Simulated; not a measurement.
# Sn4As3: one candidate structure, part 2 of 4

Aim: relax Sn4As3 from this start, structure reported for this formula (R-3m, No. 166), and see where it ends.

DFT PBE, scalar-relativistic, plane waves, PAW. Earlier steps stand in the parts before.

## Step 3: Coarse relaxation

Contents of input.yaml:

```yaml
crystal:
  lattice:
    - [2.0416873406, 1.1787687357, 12.0006231544]
    - [-2.0416873406, 1.1787687357, 12.0006231544]
    - [0.0, -2.3575374713, 12.0006231544]
  atoms:
    - { symbol: Sn, position: [0.8571, 0.8571, 0.8571] }
    - { symbol: Sn, position: [0.1429, 0.1429, 0.1429] }
    - { symbol: Sn, position: [0.7143, 0.7143, 0.7143] }
    - { symbol: Sn, position: [0.2857, 0.2857, 0.2857] }
    - { symbol: As, position: [0.0, 0.0, 0.0] }
    - { symbol: As, position: [0.5714, 0.5714, 0.5714] }
    - { symbol: As, position: [0.4286, 0.4286, 0.4286] }
basis:
  ecutwfc: 420
kpoints:
  mp_grid: { grid: [6, 6, 6] }
hamiltonian:
  xc: pbe
scf:
  occupations: { method: gaussian, width: 0.1 }
  lower_state_search: "off"
output:
  forces: true
  stress: true
  eigenvalues: true
relax:
  adjacent_minimum: "off"
  f_tol: 0.04
  max_steps: 70
  cell: { stress_tol: 0.4 }
```

Launch:

```sh
$ dft run input.yaml --threads 1 --pin off --max-ram 2560MiB --backend cpu --events-out ev --progress --plain --runs-dir out
```

The program printed:

```text
Warning: RAYON_NUM_THREADS=1 ignored (pool sized by the plan → 1); use --threads N
basis.fft_grid_basis auto: the FFT boxes are laid along the combinations [[1, 0, -1], [0, 1, -1], [0, 0, 1]] of the cell's own vectors, 4.083, 4.083 and 12.230 Å long. The dense box has 30×30×90 points. Along the cell's own vectors, as sized, it would have 90×90×90, 9.00 times as many. Of the 12 symmetry operations that the crystal satisfies within crystal.symmetry.tolerance (time reversal apart; of a slab, those that keep its plane) the dense box along the cell's own vectors carries 12, and the one as laid loses 8 of those. basis.fft_grid_basis: typed keeps the cell's own vectors: state it where this run's energies or levels are differenced outside the engine with another run's, or held beside a run that keeps those vectors.
Engine: dft, x86_64-unknown-linux-gnu
Pseudopotentials: kind: paw
Pseudopotential: Sn, paw, valence charge 14, recommended cutoff 420 eV (normal), Sn.paw
Pseudopotential: As, paw, valence charge 15, recommended cutoff 420 eV (normal), As.paw
Functional definition: PBE
  parameter kappa = 0.804
  parameter beta = 0.06672455060314922
  exchange = pbe_x(kappa = kappa, mu = beta*pi^2/3)
  correlation = pbe_c(beta = beta)
Crystal: 7 atoms, lattice volume = 173.290 Å³
Basis set: ecut = 420 eV, 3401 PW (Γ), FFT grids on a1−a3, a2−a3, a3, exchange–correlation on 60×60×180 points (8 copies of the dense FFT grid, shifted against one another)
Bands: 61, of which v1, the nominal top of the filled ones, is band 51 counted from 1 (50 counted from 0)
Symmetry: 12 space group operations
Space group: R-3m (ITA 166), of the structure as read, at distance tolerance 5.6e-5 Å
k-points: 32 of 216
Non-local potential: Sn, projectors of the file, l = 0: 2, l = 1: 2, l = 2: 2, l = 3: 2
Non-local potential: As, projectors of the file, l = 0: 2, l = 1: 2, l = 2: 3, l = 3: 1
PAW form: soft (Blöchl's): semilocal exchange-correlation on the pseudo side does not see the compensation charge
PAW one-centre angular grid: Sn, 590 points (default); XC on 64 Gauss nodes
PAW one-centre angular grid: As, 590 points (default); XC on 64 Gauss nodes
Initial density: superposition of atomic densities (neutral atoms: chi_scale 0, normalization atom), corrected by the library's trained network
Initial wavefunctions: pseudopotential atomic-orbital guess
Functional: x = pbe(κ = 0.804, μ = 0.2195149727645171), c = pbe(β = 0.06672455060314922)
SCF iter   1: F=—  HF=-38665.336806 eV  |F-HF|=—  |Δ(HF+E_count)|=         —  Δρ=1.38e-3  dr2=9.62e-3  ethr=1.77e-3  ⟨swp⟩=6.8  Hψ=7676  notcnv=0  defer=10
preconditioner: auto → Kerker (q_TF=auto, 2.494 Å⁻¹)  [metal: Δε(μ)=0.005 eV  Ē_g=17.554 eV  σ=0.100 eV  W_gap=0.03  n_scr=50 (ndim 8)  ℏωp=23.8 eV  f_vac=0.001  D(μ)=2.32/eV (n_scr^D=4)]
SCF iter   2: F=—  HF=-38665.333045 eV  |F-HF|=—  |Δ(HF+E_count)|=   3.76e-3  Δρ=7.58e-4  dr2=3.55e-3  ethr=9.53e-6  ⟨swp⟩=2.0  Hψ=3257  notcnv=0  defer=13
SCF iter   3: F=—  HF=-38665.332795 eV  |F-HF|=—  |Δ(HF+E_count)|=   2.51e-4  Δρ=3.29e-4  dr2=9.09e-4  ethr=3.52e-6  ⟨swp⟩=2.1  Hψ=2969  notcnv=0  defer=13
SCF iter   4: F=—  HF=-38665.332775 eV  |F-HF|=—  |Δ(HF+E_count)|=   1.96e-5  Δρ=1.66e-4  dr2=8.09e-5  ethr=9.00e-7  ⟨swp⟩=1.8  Hψ=1930  notcnv=0  defer=13
SCF iter   5: F=—  HF=-38665.332772 eV  |F-HF|=—  |Δ(HF+E_count)|=   3.31e-6  Δρ=4.67e-5  dr2=7.68e-6  ethr=8.01e-8  ⟨swp⟩=2.0  Hψ=2955  notcnv=0  defer=13
SCF iter   6: F=—  HF=-38665.332772 eV  |F-HF|=—  |Δ(HF+E_count)|=   1.30e-7  Δρ=3.00e-5  dr2=2.04e-6  ethr=7.60e-9  ⟨swp⟩=2.0  Hψ=3450  notcnv=0  defer=13
SCF iter   7: F=—  HF=-38665.332771 eV  |F-HF|=—  |Δ(HF+E_count)|=   6.14e-7  Δρ=1.19e-5  dr2=2.72e-7  ethr=2.02e-9  ⟨swp⟩=2.0  Hψ=3442  notcnv=0  defer=13
SCF iter   8: F=-38665.332771 eV  HF=-38665.332771 eV  |F-HF|=9.89e-9  |Δ(HF+E_count)|=   4.91e-8  Δρ=2.56e-6  dr2=2.19e-8  ethr=9.90e-11  ⟨swp⟩=9.9  Hψ=8826  notcnv=0
SCF 1 converged in 8 iterations: F = -38665.332771 eV  dr2 = 2.19e-8
relax step   1: F+E_penalty+E_count = -38665.33277130 eV  Δ(F+E_penalty+E_count) = +0.000e0 eV  max|allowed force component| = 1.558e0 eV/Å  Δτ_max = 0.0000 Å  P = +1.384 GPa  Ω = 173.290 Å³  (8 SCF iters, dr2 threshold 1.00e-7 eV, accepted)
Crystal: 7 atoms, lattice volume = 177.118 Å³
Basis set: ecut = 420 eV, 3413 PW (Γ), FFT grids on a1−a3, a2−a3, a3, exchange–correlation on 60×60×180 points (8 copies of the dense FFT grid, shifted against one another)
Initial density: handed on by an earlier stage of this run
Initial wavefunctions: those handed on with the density
iter 1 solved again at ethr=2.46e-4 eV; its pass at ethr=3.10e-3 eV (dr2=2.49e-1 eV) is discarded
SCF iter   1: F=—  HF=-38665.777832 eV  |F-HF|=—  |Δ(HF+E_count)|=         —  Δρ=6.94e-3  dr2=2.44e-1  ethr=2.46e-4  ⟨swp⟩=1.3  Hψ=10805  notcnv=0
preconditioner: auto → Kerker (q_TF=auto, 2.484 Å⁻¹)  [metal: Δε(μ)=0.009 eV  Ē_g=17.484 eV  σ=0.100 eV  W_gap=0.05  n_scr=50 (ndim 8)  ℏωp=23.5 eV  f_vac=0.000  D(μ)=2.25/eV (n_scr^D=4)]
SCF iter   2: F=—  HF=-38665.761184 eV  |F-HF|=—  |Δ(HF+E_count)|=   1.66e-2  Δρ=3.86e-3  dr2=1.07e-1  ethr=2.42e-4  ⟨swp⟩=1.0  Hψ=1952  notcnv=0
SCF iter   3: F=—  HF=-38665.753638 eV  |F-HF|=—  |Δ(HF+E_count)|=   7.55e-3  Δρ=7.18e-4  dr2=9.31e-3  ethr=1.06e-4  ⟨swp⟩=1.0  Hψ=1952  notcnv=0
SCF iter   4: F=—  HF=-38665.753071 eV  |F-HF|=—  |Δ(HF+E_count)|=   5.67e-4  Δρ=4.74e-4  dr2=1.79e-3  ethr=9.21e-6  ⟨swp⟩=2.1  Hψ=3214  notcnv=0
SCF iter   5: F=—  HF=-38665.752847 eV  |F-HF|=—  |Δ(HF+E_count)|=   2.24e-4  Δρ=1.92e-4  dr2=4.47e-4  ethr=1.77e-6  ⟨swp⟩=2.0  Hψ=2619  notcnv=0
SCF iter   6: F=—  HF=-38665.752821 eV  |F-HF|=—  |Δ(HF+E_count)|=   2.62e-5  Δρ=1.05e-4  dr2=5.11e-5  ethr=4.42e-7  ⟨swp⟩=1.2  Hψ=1959  notcnv=0
SCF iter   7: F=—  HF=-38665.752825 eV  |F-HF|=—  |Δ(HF+E_count)|=   4.39e-6  Δρ=2.59e-5  dr2=2.00e-6  ethr=5.06e-8  ⟨swp⟩=2.6  Hψ=3071  notcnv=0
SCF iter   8: F=-38665.752825 eV  HF=-38665.752826 eV  |F-HF|=2.95e-7  |Δ(HF+E_count)|=   3.11e-7  Δρ=8.66e-6  dr2=3.65e-7  ethr=6.93e-10  ⟨swp⟩=8.0  Hψ=9124  notcnv=0
SCF 2 converged in 8 iterations: F = -38665.752825 eV  dr2 = 3.65e-7
relax step   2: F+E_penalty+E_count = -38665.75282525 eV  Δ(F+E_penalty+E_count) = -4.201e-1 eV  max|allowed force component| = 4.440e-1 eV/Å  Δτ_max = 0.1949 Å  P = +0.664 GPa  Ω = 177.118 Å³  energy of the carried Pulay correction = -8.343e-4 eV  (8 SCF iters, dr2 threshold 7.00e-7 eV, accepted)
Crystal: 7 atoms, lattice volume = 183.048 Å³
Basis set: ecut = 420 eV, 3533 PW (Γ), FFT grids on a1−a3, a2−a3, a3, exchange–correlation on 60×60×180 points (8 copies of the dense FFT grid, shifted against one another)
iter 1 solved again at ethr=4.41e-5 eV; its pass at ethr=3.10e-3 eV (dr2=4.45e-2 eV) is discarded
SCF iter   1: F=—  HF=-38665.765439 eV  |F-HF|=—  |Δ(HF+E_count)|=         —  Δρ=5.36e-3  dr2=4.47e-2  ethr=4.41e-5  ⟨swp⟩=2.0  Hψ=10138  notcnv=0
preconditioner: auto → Kerker (q_TF=auto, 2.471 Å⁻¹)  [metal: Δε(μ)=0.008 eV  Ē_g=17.401 eV  σ=0.100 eV  W_gap=0.04  n_scr=50 (ndim 8)  ℏωp=23.1 eV  f_vac=0.003  D(μ)=2.94/eV (n_scr^D=6)]
SCF iter   2: F=—  HF=-38665.760491 eV  |F-HF|=—  |Δ(HF+E_count)|=   4.95e-3  Δρ=3.00e-3  dr2=1.51e-2  ethr=4.41e-5  ⟨swp⟩=1.1  Hψ=2022  notcnv=0
SCF iter   3: F=—  HF=-38665.760318 eV  |F-HF|=—  |Δ(HF+E_count)|=   1.72e-4  Δρ=6.72e-4  dr2=1.43e-3  ethr=1.50e-5  ⟨swp⟩=2.8  Hψ=3595  notcnv=0
SCF iter   4: F=—  HF=-38665.760272 eV  |F-HF|=—  |Δ(HF+E_count)|=   4.63e-5  Δρ=2.48e-4  dr2=3.55e-4  ethr=1.42e-6  ⟨swp⟩=2.0  Hψ=3567  notcnv=0
SCF iter   5: F=—  HF=-38665.760209 eV  |F-HF|=—  |Δ(HF+E_count)|=   6.32e-5  Δρ=1.20e-4  dr2=9.18e-5  ethr=3.51e-7  ⟨swp⟩=2.0  Hψ=3539  notcnv=0
SCF iter   6: F=—  HF=-38665.760208 eV  |F-HF|=—  |Δ(HF+E_count)|=   6.03e-7  Δρ=5.52e-5  dr2=1.54e-5  ethr=9.09e-8  ⟨swp⟩=2.4  Hψ=2763  notcnv=0
SCF iter   7: F=—  HF=-38665.760208 eV  |F-HF|=—  |Δ(HF+E_count)|=   3.42e-7  Δρ=1.34e-5  dr2=7.20e-7  ethr=1.52e-8  ⟨swp⟩=2.0  Hψ=3569  notcnv=0
SCF iter   8: F=-38665.760207 eV  HF=-38665.760208 eV  |F-HF|=3.78e-7  |Δ(HF+E_count)|=   9.27e-8  Δρ=6.79e-6  dr2=2.42e-7  ethr=6.93e-10  ⟨swp⟩=6.9  Hψ=8585  notcnv=0
SCF 3 converged in 8 iterations: F = -38665.760207 eV  dr2 = 2.42e-7
relax step   3: F+E_penalty+E_count = -38665.76020746 eV  Δ(F+E_penalty+E_count) = -7.382e-3 eV  max|allowed force component| = 6.589e-1 eV/Å  Δτ_max = 0.1974 Å  P = +0.473 GPa  Ω = 183.048 Å³  energy of the carried Pulay correction = -2.091e-3 eV  (8 SCF iters, dr2 threshold 7.00e-7 eV, accepted)
[... 12 lines left out ...]
relax step   4: F+E_penalty+E_count = -38665.83299647 eV  Δ(F+E_penalty+E_count) = -7.279e-2 eV  max|allowed force component| = 1.336e-1 eV/Å  Δτ_max = 0.1054 Å  P = -0.051 GPa  Ω = 183.062 Å³  energy of the carried Pulay correction = -2.094e-3 eV  (8 SCF iters, dr2 threshold 7.00e-7 eV, accepted)
[... 11 lines left out ...]
relax step   5: F+E_penalty+E_count = -38665.83800717 eV  Δ(F+E_penalty+E_count) = -5.011e-3 eV  max|allowed force component| = 6.592e-2 eV/Å  Δτ_max = 0.0396 Å  P = -0.021 GPa  Ω = 182.325 Å³  energy of the carried Pulay correction = -1.940e-3 eV  (6 SCF iters, dr2 threshold 7.00e-7 eV, accepted)
[... 12 lines left out ...]
relax step   6: F+E_penalty+E_count = -38665.83888572 eV  Δ(F+E_penalty+E_count) = -8.786e-4 eV  max|allowed force component| = 1.540e-2 eV/Å  Δτ_max = 0.0164 Å  P = +0.005 GPa  Ω = 182.706 Å³  energy of the carried Pulay correction = -2.020e-3 eV  (7 SCF iters, dr2 threshold 2.72e-7 eV, accepted)
Initial wavefunctions: pseudopotential atomic-orbital guess (no wavefunctions were taken with the density)
iter 1 solved again at ethr=2.09e-7 eV; its pass at ethr=3.10e-3 eV (dr2=2.11e-4 eV) is discarded
SCF iter   1: F=—  HF=-38665.840896 eV  |F-HF|=—  |Δ(HF+E_count)|=         —  Δρ=5.45e-5  dr2=8.24e-7  ethr=2.09e-7  ⟨swp⟩=3.0  Hψ=11846  notcnv=0
preconditioner: auto → Kerker (q_TF=auto, 2.472 Å⁻¹)  [metal: Δε(μ)=0.016 eV  Ē_g=17.379 eV  σ=0.100 eV  W_gap=0.09  n_scr=50 (ndim 8)  ℏωp=23.1 eV  f_vac=0.001  D(μ)=2.97/eV (n_scr^D=6)]
SCF iter   2: F=—  HF=-38665.840918 eV  |F-HF|=—  |Δ(HF+E_count)|=   2.24e-5  Δρ=2.87e-5  dr2=3.14e-7  ethr=8.16e-10  ⟨swp⟩=2.1  Hψ=3568  notcnv=0
SCF iter   3: F=—  HF=-38665.840921 eV  |F-HF|=—  |Δ(HF+E_count)|=   2.67e-6  Δρ=1.03e-5  dr2=5.94e-8  ethr=3.11e-10  ⟨swp⟩=2.8  Hψ=2986  notcnv=0
SCF iter   4: F=—  HF=-38665.840921 eV  |F-HF|=—  |Δ(HF+E_count)|=   2.66e-7  Δρ=1.57e-6  dr2=6.39e-9  ethr=5.88e-11  ⟨swp⟩=2.0  Hψ=3566  notcnv=0
SCF iter   5: F=-38665.840921 eV  HF=-38665.840921 eV  |F-HF|=5.82e-11  |Δ(HF+E_count)|=   2.18e-9  Δρ=6.13e-7  dr2=2.03e-9  ethr=4.44e-12  ⟨swp⟩=6.0  Hψ=6752  notcnv=0
SCF 7 converged in 5 iterations: F = -38665.840921 eV  dr2 = 2.03e-9
relax step   7: F+E_penalty+E_count = -38665.84092138 eV  Δ(F+E_penalty+E_count) = -2.036e-3 eV  max|allowed force component| = 1.564e-2 eV/Å  Δτ_max = 0.0000 Å  P = +0.005 GPa  Ω = 182.706 Å³  stress off target by 5.86e-2 GPa  SCF on the basis re-selected at this cell (its energy is not comparable with the rows above)  (5 SCF iters)
basis re-selected at this cell: Δ(F+E_penalty+E_count) = -2.036e-3 eV, ΔP = -0.000 GPa vs the last step (what re-selecting the basis moved, of the pressure what is left beyond the Pulay correction that the steps carried, after the strain that the cell walked since its last selection, with what the two solves' SCF thresholds leave and, on support functions, any second-order correction that the steps lacked; it is no measure of the basis error at this ecutwfc). This SCF's stress stands 5.86e-2 GPa from its target on what of the cell is left free (relax.cell.stress_tol is 4.00e-1 GPa) and its largest allowed force component is 1.56e-2 eV/Å (relax.f_tol is 4.00e-2 eV/Å): within both
SCF converged after 5 iterations
Free energy (F): -38665.840921 eV
Harris-Foulkes:  -38665.840921 eV  (|F-HF|=5.82e-11)
Internal energy: -38665.826051 eV  (E = F + TS)
E sigma→0 (E₀):  -38665.833486 eV
Entropy (-TS):   -0.014870 eV (-2.124 meV/atom)
Fermi energy:    9.673970 eV
--- Per-component energies (eV) ---
  E_band       = -1090.773528
  E_kinetic    = 1051.075597
  E_local      = -8962.048560  (includes V_loc(G=0)·N_el)
  E_nonlocal   = -2142.079767
  E_hartree    = 5150.672101
  E_xc         = -1767.868429
  E_vxc        = -621.374571  (∫ρ·V_xc dr)
  E_paw        = -22046.380293  (= ΣΔE_a)
  E_vpaw       = -717.688465  (= ΣTr[D̂ρ^β])
  E_aug_tail   = 0.000020  (compensation charges beyond the density's cutoff)
  E_ewald      = -9949.196718
  E_smearing   = -0.014870  (= −TS)
  E_closure    = 0.000000  (closes the sum)
  Σ components = -38665.840921   (vs F -38665.840921, Δ=0.00e0)
--- Forces (eV/Å), atoms counted from 1 ---
  atom   1  Sn     0.00000000     0.00000000     0.00419491
  atom   2  Sn    -0.00000000    -0.00000000    -0.00419491
  atom   3  Sn     0.00000000    -0.00000000    -0.01471575
  atom   4  Sn    -0.00000000     0.00000000     0.01471575
  atom   5  As     0.00000000     0.00000000     0.00000000
  atom   6  As    -0.00000000    -0.00000000    -0.01564445
  atom   7  As     0.00000000     0.00000000     0.01564445
  max |Σ_I F_I| component: 6.94e-18 eV/Å
--- Stress (GPa, compression-positive) ---
        0.036339       0.000000       0.000000
        0.000000       0.036339      -0.000000
        0.000000      -0.000000      -0.058599
  P = ⅓ Tr σ = 0.0047 GPa (0.047 kbar)
--- Band table (eV; the first three rows and the last of 32) ---
  k-point 0: bands = ["-25.6375", "-25.6375", "-25.6375", "-25.6375", "-25.6336", "-25.6336", "-25.6308", "-25.6308", "-25.6308", "-25.6308", "-25.5989", "-25.5989", "-25.5966", "-25.5884", "-25.5884", "-11.7374", "-11.7374", "-11.7298", "-11.7298", "-11.7273", "-11.7271", "-11.7244", "-11.7244", "-11.7120", "-11.7120", "-11.6937", "-11.6937", "-11.6490", "-11.6490", "-11.6436", "-11.6065", "-11.6065", "-11.6002", "-11.5833", "-11.5833", "-2.7596", "-2.1654", "-1.8884", "2.0272", "2.1090", "5.4308", "5.7085", "8.6911", "8.6911", "8.7989", "8.7989", "8.8934", "8.8934", "9.5480", "9.6667", "10.2237", "11.0808", "11.0808", "11.7935", "12.5111", "12.5111", "12.5295", "12.5295", "12.6362", "12.9461", "14.7582"]
  k-point 1: bands = ["-25.6375", "-25.6375", "-25.6375", "-25.6375", "-25.6335", "-25.6334", "-25.6308", "-25.6308", "-25.6307", "-25.6307", "-25.5989", "-25.5988", "-25.5965", "-25.5884", "-25.5882", "-11.7425", "-11.7358", "-11.7333", "-11.7286", "-11.7279", "-11.7246", "-11.7214", "-11.7204", "-11.7132", "-11.7107", "-11.6932", "-11.6915", "-11.6510", "-11.6423", "-11.6361", "-11.6124", "-11.6081", "-11.6037", "-11.5841", "-11.5817", "-2.4899", "-1.9278", "-1.6386", "2.1495", "2.4024", "4.7320", "5.1219", "6.8639", "7.7959", "7.9712", "8.2361", "8.2612", "8.8346", "9.0945", "9.5287", "10.3257", "11.3134", "11.6355", "11.9740", "12.0269", "12.1171", "12.6880", "13.5868", "14.0217", "14.2773", "14.3777"]
  k-point 2: bands = ["-25.6376", "-25.6376", "-25.6374", "-25.6374", "-25.6333", "-25.6333", "-25.6308", "-25.6308", "-25.6303", "-25.6303", "-25.5990", "-25.5988", "-25.5963", "-25.5884", "-25.5878", "-11.7532", "-11.7389", "-11.7372", "-11.7314", "-11.7241", "-11.7214", "-11.7176", "-11.7117", "-11.7105", "-11.7065", "-11.6897", "-11.6880", "-11.6549", "-11.6329", "-11.6275", "-11.6176", "-11.6095", "-11.6061", "-11.5878", "-11.5807", "-1.7450", "-1.3061", "-1.0359", "2.2469", "2.8047", "3.1330", "4.0710", "5.6717", "6.3467", "7.2264", "7.4191", "7.5016", "8.2183", "8.4350", "8.6795", "10.2461", "10.2978", "10.7048", "11.0532", "12.8613", "13.1182", "13.1464", "13.9161", "14.2765", "14.4373", "14.9875"]
  k-point 31: bands = ["-25.6375", "-25.6375", "-25.6375", "-25.6375", "-25.6336", "-25.6336", "-25.6308", "-25.6308", "-25.6308", "-25.6308", "-25.5989", "-25.5989", "-25.5966", "-25.5884", "-25.5884", "-11.7375", "-11.7375", "-11.7298", "-11.7298", "-11.7273", "-11.7272", "-11.7242", "-11.7242", "-11.7121", "-11.7121", "-11.6937", "-11.6937", "-11.6490", "-11.6490", "-11.6436", "-11.6064", "-11.6064", "-11.6002", "-11.5833", "-11.5833", "-2.6828", "-2.4062", "-1.6768", "1.3400", "3.5104", "3.8650", "6.7618", "8.6975", "8.6975", "8.7947", "8.7947", "8.8865", "8.8865", "8.9059", "10.0224", "10.2454", "11.3404", "11.3404", "11.6337", "11.6337", "11.8062", "12.3154", "13.7209", "13.7405", "13.7405", "14.1133"]
--- Relaxed structure (6 steps of the walk, 6 accepted, 1 SCFs on fresh bases) ---
  F+E_penalty+E_count = -38665.84092138 eV   max|allowed force component| = 1.564e-2 eV/Å   (the final SCF, on the basis selected at the relaxed cell)
  cell:  # Å, volume = 182.7056 Å³
    - [2.0783881947026805, 1.1999579837090912, 12.20978068222269]
    - [-2.0783881947026805, 1.1999579837090912, 12.20978068222269]
    - [7.797636540787776e-33, -2.39991596736731, 12.20978068222769]
  atoms:
    - { symbol: Sn, position: [0.8651300335858153, 0.8651300335858153, 0.8651300335858153] }
    - { symbol: Sn, position: [0.1348699664141849, 0.1348699664141849, 0.13486996641418492] }
    - { symbol: Sn, position: [0.7105883875258371, 0.7105883875258371, 0.710588387525837] }
    - { symbol: Sn, position: [0.2894116124741632, 0.2894116124741632, 0.2894116124741632] }
    - { symbol: As, position: [-1.0669372086331844e-19, -1.066937208633215e-19, -1.066937208655828e-19] }
    - { symbol: As, position: [0.5703841772379296, 0.5703841772379296, 0.5703841772379297] }
    - { symbol: As, position: [0.42961582276207055, 0.42961582276207055, 0.42961582276207055] }
```

It took 2.3 min on 1 thread of Intel Xeon Platinum 8375C at 2.90GHz (Ice Lake), shared host; peak memory 0.66 GiB.

The steps of the relaxation:

```
step  E - E(step 1) (eV/cell)  largest force component (eV/Å)  pressure (GPa)  volume (Å³)
   1                   0.0000                          1.5581            1.38       173.29
   2                  -0.4201                          0.4440            0.66       177.12
   3                  -0.4274                          0.6589            0.47       183.05
   4                  -0.5002                          0.1336           -0.05       183.06
   5                  -0.5052                          0.0659           -0.02       182.32
   6                  -0.5061                          0.0154            0.00       182.71
   7                  -0.5082                          0.0156            0.00       182.71
```

Step 1 is the start. Step 7 repeats the geometry before it on a plane-wave basis chosen anew for that cell, so its energy need not be comparable with the rows above.

Lengths and angles in the start's conventional setting:

|  | before | after | change |
| --- | --- | --- | --- |
| a (Å) | 4.083 | 4.157 | +1.8 % |
| b (Å) | 4.083 | 4.157 | +1.8 % |
| c (Å) | 36.002 | 36.629 | +1.7 % |
| volume (Å³/atom) | 24.76 | 26.10 | +5.4 % |
| shortest distance (Å) | 2.913 | 2.785 | -4.4 % |
| space group (0.01 Å) | R-3m | R-3m | same |

The run keeps the 12 symmetry operations of the start, so it could not have lowered the symmetry.

(Part 2 of 4 ends here.)
